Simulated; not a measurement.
Molecular dynamics of Si8NO16F3

Input:

```yaml
crystal:
  lattice:
    - [5.910988, 0.0, 0.0]
    - [0.0, 5.3338, 0.0]
    - [0.0, 0.0, 19.765025]
  atoms:
    - { symbol: Si, position: [0.0, 0.0, 0.0505944] }
    - { symbol: Si, position: [0.5, 0.25, 0.0505944] }
    - { symbol: O, position: [0.0, 0.0, 0.1421466] }
    - { symbol: O, position: [0.19387, 0.25, 0.0505944] }
    - { symbol: O, position: [0.5, 0.0, 0.1085738] }
    - { symbol: O, position: [0.80613, 0.25, 0.0505944] }
    - { symbol: Si, position: [0.5, 0.0, 0.2001259] }
    - { symbol: Si, position: [0.0, 0.25, 0.2001259] }
    - { symbol: O, position: [0.5, 0.0, 0.2916781] }
    - { symbol: O, position: [0.69387, 0.25, 0.2001259] }
    - { symbol: O, position: [1.0, 0.0, 0.2581053] }
    - { symbol: O, position: [0.30613, 0.25, 0.2001259] }
    - { symbol: Si, position: [0.0, 0.5, 0.0505944] }
    - { symbol: Si, position: [0.5, 0.75, 0.0505944] }
    - { symbol: O, position: [0.0, 0.5, 0.1421466] }
    - { symbol: O, position: [0.19387, 0.75, 0.0505944] }
    - { symbol: O, position: [0.5, 0.5, 0.1085738] }
    - { symbol: O, position: [0.80613, 0.75, 0.0505944] }
    - { symbol: Si, position: [0.5, 0.5, 0.2001259] }
    - { symbol: Si, position: [0.0, 0.75, 0.2001259] }
    - { symbol: O, position: [0.5, 0.5, 0.2916781] }
    - { symbol: O, position: [0.69387, 0.75, 0.2001259] }
    - { symbol: O, position: [1.0, 0.5, 0.2581053] }
    - { symbol: O, position: [0.30613, 0.75, 0.2001259] }
    - { symbol: "N", position: [-0.00373, 0.7374821, 0.4342583] }
    - { symbol: F, position: [0.2081065, 0.841698, 0.4446554] }
    - { symbol: F, position: [-0.1910865, 0.8886763, 0.4446554] }
    - { symbol: F, position: [-0.0282099, 0.4820719, 0.4446554] }
basis:
  ecutwfc: 420.0
kpoints:
  mp_grid: { grid: [2, 2, 1] }
hamiltonian:
  xc: pbe
  pseudopotentials: { kind: paw, paw: { folder: soft_1 } }
scf:
  occupations: { method: fermi_dirac, width: 0.05 }
  lower_state_search: "off"
md:
  timestep: 1
  n_steps: 180
  ensemble: nve
  initial_velocities: zero
  seed: 433723
  initial_site_velocities:
    - { site: 24, velocity: [0.023695, 0.0, -0.028239] }
    - { site: 25, velocity: [0.023695, 0.0, -0.028239] }
    - { site: 26, velocity: [0.023695, 0.0, -0.028239] }
    - { site: 27, velocity: [0.023695, 0.0, -0.028239] }
  constraints: [{ sites: [0, 1, 3, 5, 12, 13, 15, 17] }]
```

Run as:

```bash
$ dft run input.yaml --threads 2 --pin off --max-ram 5120MiB --backend cpu --events-out ev --progress --plain --runs-dir out
```

It starts from an unrelaxed structure (largest force component 7.62 eV/Å).

Output, in part (step lines):

```
md step     0: t =     0.00 fs  T =  1934.1 K  F+E_penalty+E_count = -16968.42106433 eV  E_kin = 4.999956 eV  conserved = -16963.42110814 eV  (30 SCF iters)
md step     1: t =     1.00 fs  T =  1955.9 K  F+E_penalty+E_count = -16968.47749142 eV  E_kin = 5.056301 eV  conserved = -16963.42119034 eV  (17 SCF iters)
md step     2: t =     2.00 fs  T =  2016.6 K  F+E_penalty+E_count = -16968.63487441 eV  E_kin = 5.213440 eV  conserved = -16963.42143400 eV  (17 SCF iters)
md step     3: t =     3.00 fs  T =  2114.8 K  F+E_penalty+E_count = -16968.88928257 eV  E_kin = 5.467288 eV  conserved = -16963.42199435 eV  (18 SCF iters)
md step     4: t =     4.00 fs  T =  2247.0 K  F+E_penalty+E_count = -16969.23201058 eV  E_kin = 5.808953 eV  conserved = -16963.42305770 eV  (18 SCF iters)
md step     5: t =     5.00 fs  T =  2406.9 K  F+E_penalty+E_count = -16969.64707164 eV  E_kin = 6.222375 eV  conserved = -16963.42469675 eV  (13 SCF iters)
md step     6: t =     6.00 fs  T =  2585.2 K  F+E_penalty+E_count = -16970.11006482 eV  E_kin = 6.683233 eV  conserved = -16963.42683162 eV  (9 SCF iters)
md step     7: t =     7.00 fs  T =  2769.6 K  F+E_penalty+E_count = -16970.58913478 eV  E_kin = 7.159842 eV  conserved = -16963.42929237 eV  (9 SCF iters)
[... lines left out ...]
md step   180: t =   180.00 fs  T =  2229.8 K  F+E_penalty+E_count = -16969.19369798 eV  E_kin = 5.764539 eV  conserved = -16963.42915939 eV  (20 SCF iters)
```

The steps, from the saved trajectory:

```tsv
time (fs)	T (K)	potential energy less start (eV)	conserved less start (meV/atom)
0	1934	0.000	0.00
6	2585	-1.689	-0.20
12	3334	-3.634	-0.53
18	2845	-2.360	-0.19
24	2607	-1.742	-0.11
30	2950	-2.641	-0.52
36	2693	-1.968	-0.18
42	2673	-1.919	-0.35
48	2325	-1.016	-0.19
54	2139	-0.535	-0.21
60	2074	-0.369	-0.24
66	1992	-0.158	-0.25
72	1882	0.129	-0.25
78	2212	-0.725	-0.23
84	2825	-2.334	-1.09
90	1942	-0.028	-0.26
96	2198	-0.691	-0.28
102	1975	-0.114	-0.27
108	1749	0.473	-0.23
114	1682	0.646	-0.17
120	2161	-0.592	-0.21
126	2708	-2.025	-0.83
132	2699	-2.004	-0.90
138	2052	-0.306	-0.09
144	1851	0.213	-0.10
150	2493	-1.455	-0.35
156	2706	-2.006	-0.40
162	2264	-0.861	-0.29
168	2431	-1.292	-0.28
174	2945	-2.629	-0.55
180	2230	-0.773	-0.29
```

The run went to its last step. The conserved energy stayed within 1.3 meV per atom of its start (net change -0.29 meV per atom), so there is no drift, though single steps change it by up to 23 meV in the whole system, a sign of fast motions only just resolved. A run of 0.18 ps of so small a system gives no equilibrium averages. Limits of this set-up: coarse k mesh, thin slab, slab without dipole correction, no dispersion correction for a molecule that may bind weakly.

Mean squared displacements from the first frame to the last: Si 0.09 Å², O 0.18 Å², N 10.26 Å², F 8.90 Å².

Last frame:

```xyz
28
Lattice="5.9110 0.0000 0.0000 0.0000 5.3338 0.0000 0.0000 0.0000 19.7650" Properties=species:S:1:pos:R:3
Si 0.000 0.000 1.000
Si 2.955 1.333 1.000
O 0.210 -0.046 2.780
O 1.146 1.333 1.000
O 3.022 0.012 2.013
O 4.765 1.333 1.000
Si 3.414 0.113 4.248
Si 0.309 1.497 4.037
O 3.589 0.525 6.167
O 4.393 1.493 3.575
O 6.294 0.159 5.086
O 2.137 1.476 3.720
Si 0.000 2.667 1.000
Si 2.955 4.000 1.000
O 0.283 2.752 2.792
O 1.146 4.000 1.000
O 2.994 2.658 1.775
O 4.765 4.000 1.000
Si 3.229 2.624 4.313
Si 0.209 4.124 3.984
O 3.159 1.784 5.825
O 4.399 4.069 4.004
O 6.030 2.755 5.153
O 2.213 4.004 4.184
N 3.051 3.321 7.924
F 4.174 3.192 9.186
F 2.405 4.597 8.310
F 1.638 2.744 8.387
```

Run time: 27 min on 2 threads of Arm Neoverse V2, with other jobs on the host, peak memory 1.2 GiB.
